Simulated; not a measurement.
# CHGeP (triplet): one geometry, many settings, part 2 of 2

Gaussian basis; the settings change from run to run. The steps go on from the part before.

### 8 CCSD/6-31G

The input, in.yaml:

```yaml
crystal:
  periodic: [false, false, false]
  atoms:
    - {symbol: C, position_ang: [0.000000, 0.000000, 1.069273]}
    - {symbol: P, position_ang: [0.000000, 0.000000, -0.479383]}
    - {symbol: Ge, position_ang: [0.000000, 0.000000, -2.729648]}
    - {symbol: H, position_ang: [0.000000, 0.000000, 2.139758]}
basis:
  gaussian: {orbitals: 6-31G}
magnetization: {spin_polarized: false, initial_magnetization: 2}
hamiltonian: {xc: {name: r2SCAN}}
correlation: {method: ccsd, electrons: valence}
scf: {lower_state_search: light}
```

Launch:

```console
> dft run in.yaml --threads 1 --pin off --events-out ev --progress --plain --max-ram 2393MiB
```

Output (excerpt; [...] marks lines left out):

```text
Functional definition: r2SCAN
  name "r2SCAN"
  cite "Furness, Kaplan, Ning, Perdew & Sun, J. Phys. Chem. Lett. 11, 8208 (2020) doi:10.1021/acs.jpclett.0c02405"
  cite "Furness, Kaplan, Ning, Perdew & Sun, J. Phys. Chem. Lett. 11, 9248 (2020) doi:10.1021/acs.jpclett.0c03077"
  parent r2scan
[...]
549 factors; integrals over basis functions are off by at most 2.8e-4 eV
[...]
mean field -66843.51827439 eV, -2456.4539884199 hartree, gradient 1.8e-6 eV, S^2 2.000000; 0 other end points of the search recorded, 0 dependent functions left out
unrestricted determinant -66777.93699033 eV, -2454.0439206833 hartree, S^2 2.5881
15 core orbitals not correlated: weight in the atoms' cores, before any rotation towards them, 1.000 or more for the frozen orbitals, at most 0.000 for the correlated occupied ones
reference -66776.44800612 eV, -2453.9892015226 hartree; 13, 11 occupied and 25, 27 virtual orbitals, 549 factors
second order -10.34223382 eV of doubles, -0.52903707 eV of singles
cycle   1  -9.71294565 eV  change     1.1e0 eV  update   1.3e-1
[...]
cycle  13  -10.37702761 eV  change   -1.6e-5 eV  update   4.8e-6
WARN: the results are in doubt because among natural orbitals full CI differs from the method by -0.113 eV
Total energy: -66786.82503372 eV, -2454.3705502534 hartree
In doubt: among natural orbitals full CI differs from the method by -0.113 eV
```

Wall time 7 s (1 thread of Arm Neoverse V2, shared host).

From the report: correlation -10.3770 eV; T1 0.027; largest double amplitude 0.10. The orbitals are Kohn-Sham ones, so correlation energy and T1 don't compare with those on Hartree-Fock orbitals. Mind the lines of doubt at the end of the log.

### 9 CCSD(T)/cc-pVDZ

in.yaml: that of step 8 with these lines changed.

```diff
@@ -8,6 +8,6 @@
 basis:
-  gaussian: {orbitals: 6-31G}
+  gaussian: {orbitals: cc-pVDZ}
 magnetization: {spin_polarized: false, initial_magnetization: 2}
-hamiltonian: {xc: {name: r2SCAN}}
-correlation: {method: ccsd, electrons: valence}
+hamiltonian: {xc: {name: PBE0}}
+correlation: {method: ccsd_t, electrons: outside_noble_gas}
 scf: {lower_state_search: light}
```

The command is unchanged.

Output (excerpt; [...] marks lines left out):

```text
Functional definition: PBE0
  name "PBE0"
  cite "Adamo & Barone, J. Chem. Phys. 110, 6158 (1999) doi:10.1063/1.478522"
  cite "Perdew, Burke & Ernzerhof, Phys. Rev. Lett. 77, 3865 (1996) doi:10.1103/PhysRevLett.77.3865"
  parent pbe
[...]
698 factors; integrals over basis functions are off by at most 1.2e-3 eV
[...]
mean field -66843.83417360 eV, -2456.4655975016 hartree, gradient 9.7e-6 eV, S^2 2.000000; 1 other end points of the search recorded, 0 dependent functions left out
[...]
unrestricted determinant -66788.20131675 eV, -2454.4211277216 hartree, S^2 2.5115
20 core orbitals not correlated: weight in the atoms' cores, before any rotation towards them, 0.999 or more for the frozen orbitals, at most 0.000 for the correlated occupied ones
reference -66786.89759702 eV, -2454.3732169052 hartree; 8, 6 occupied and 36, 38 virtual orbitals, 698 factors
second order -9.17258680 eV of doubles, -0.41322738 eV of singles
cycle   1  -9.07153390 eV  change    5.1e-1 eV  update   1.3e-1
[...]
cycle  14  -9.68185635 eV  change   -2.3e-6 eV  update   4.0e-6
perturbative correction -0.56375000 eV, -0.0207174302 hartree
Total energy: -66797.14320336 eV, -2454.7497359938 hartree
```

It took 6.5 s on 1 thread of Arm Neoverse V2, shared host.

From the report: correlation -10.2456 eV; T1 0.028; largest double amplitude 0.08. The orbitals are Kohn-Sham ones, so correlation energy and T1 don't compare with those on Hartree-Fock orbitals.

### 10 CCSD on ROHF/STO-3G

in.yaml: that of step 9 with these lines changed.

```diff
@@ -8,6 +8,4 @@
 basis:
-  gaussian: {orbitals: cc-pVDZ}
+  gaussian: {orbitals: STO-3G}
 magnetization: {spin_polarized: false, initial_magnetization: 2}
-hamiltonian: {xc: {name: PBE0}}
-correlation: {method: ccsd_t, electrons: outside_noble_gas}
-scf: {lower_state_search: light}
+correlation: {method: ccsd, electrons: all, diis_vectors: 12}
```

The command is unchanged.

Output (excerpt; [...] marks lines left out):

```text
Functional definition: HF
  name "HF"
  cite "Fock, Z. Phys. 61, 126 (1930) doi:10.1007/BF01340294"
  parent pbe
[...]
345 factors; integrals over basis functions are off by at most 2.5e-5 eV
[...]
mean field -66026.31818207 eV, -2426.4224389451 hartree, gradient 5.7e-6 eV, S^2 2.000000; 5 other end points of the search recorded, 0 dependent functions left out
[...]
determinant -66026.31818207 eV, -2426.4224389451 hartree, with singles and doubles -66031.60270431 eV, -2426.6166415557 hartree
determinant -66023.58295441 eV, -2426.3219211826 hartree, with singles and doubles -66027.76858427 eV, -2426.4757402428 hartree
determinant -66022.99120202 eV, -2426.3001746835 hartree, with singles and doubles -66028.24311964 eV, -2426.4931790961 hartree
unrestricted determinant -66027.68572321 eV, -2426.4726951551 hartree, S^2 2.8299
reference -66026.31818207 eV, -2426.4224389451 hartree; 28, 26 occupied and 5, 7 virtual orbitals, 345 factors
second order -4.99793319 eV of doubles, -0.04737978 eV of singles
cycle   1  -5.28339648 eV  change    1.1e-3 eV  update   6.0e-3
[...]
cycle  10  -5.28987927 eV  change    1.4e-5 eV  update   2.0e-5
WARN: the results are in doubt because among natural orbitals full CI differs from the method by -0.113 eV
Total energy: -66031.60806133 eV, -2426.6168384225 hartree
In doubt: among natural orbitals full CI differs from the method by -0.113 eV
```

Wall time 4.5 s (1 thread of Arm Neoverse V2, shared host).

From the report: correlation -5.2899 eV; T1 0.017; largest double amplitude 0.13. The program marks this result as in doubt; its last lines say why.

### 11 The runs in one table

 † marks a result that the program doubts.

| level | correlated | functions | energy (eV) | time |
| --- | --- | --- | --- | --- |
| CASCI(2,3)/STO-3G † |  | 33 | -66026.3182 | 0.75 s |
| MRCISD+Q(12,7)/STO-3G (mean of several states) † | outside noble gas | 33 | -66029.6958 | 8 s |
| CCSD/STO-3G (on PBE0 orbitals) † | valence | 33 | -66031.4742 | 7 s |
| HF/6-31G |  | 53 | -66777.0507 | 1.2 s |
| CISD/cc-pVDZ | outside noble gas | 64 | -66795.6361 | 9.5 s |
| HF/def2-SVP |  | 69 | -66778.0276 | 2.8 s |
| CCSD/6-31G (on r2SCAN orbitals) † | valence | 53 | -66786.8250 | 7 s |
| CCSD(T)/cc-pVDZ (on PBE0 orbitals) | outside noble gas | 64 | -66797.1432 | 6.5 s |
| CCSD on ROHF/STO-3G † | all | 33 | -66031.6081 | 4.5 s |

### 12 What came out

What follows sums up all 2 parts.

```
quantity                        value
    runs                            9
quickest  CASCI(2,3)/STO-3G †, 0.75 s
 slowest          CISD/cc-pVDZ, 9.5 s
```

Total energies in different bases, with other cores or another treatment of relativity can't be set against each other. CISD/cc-pVDZ took 13 times as long as CASCI(2,3)/STO-3G †; the jobs differ in more than the method.
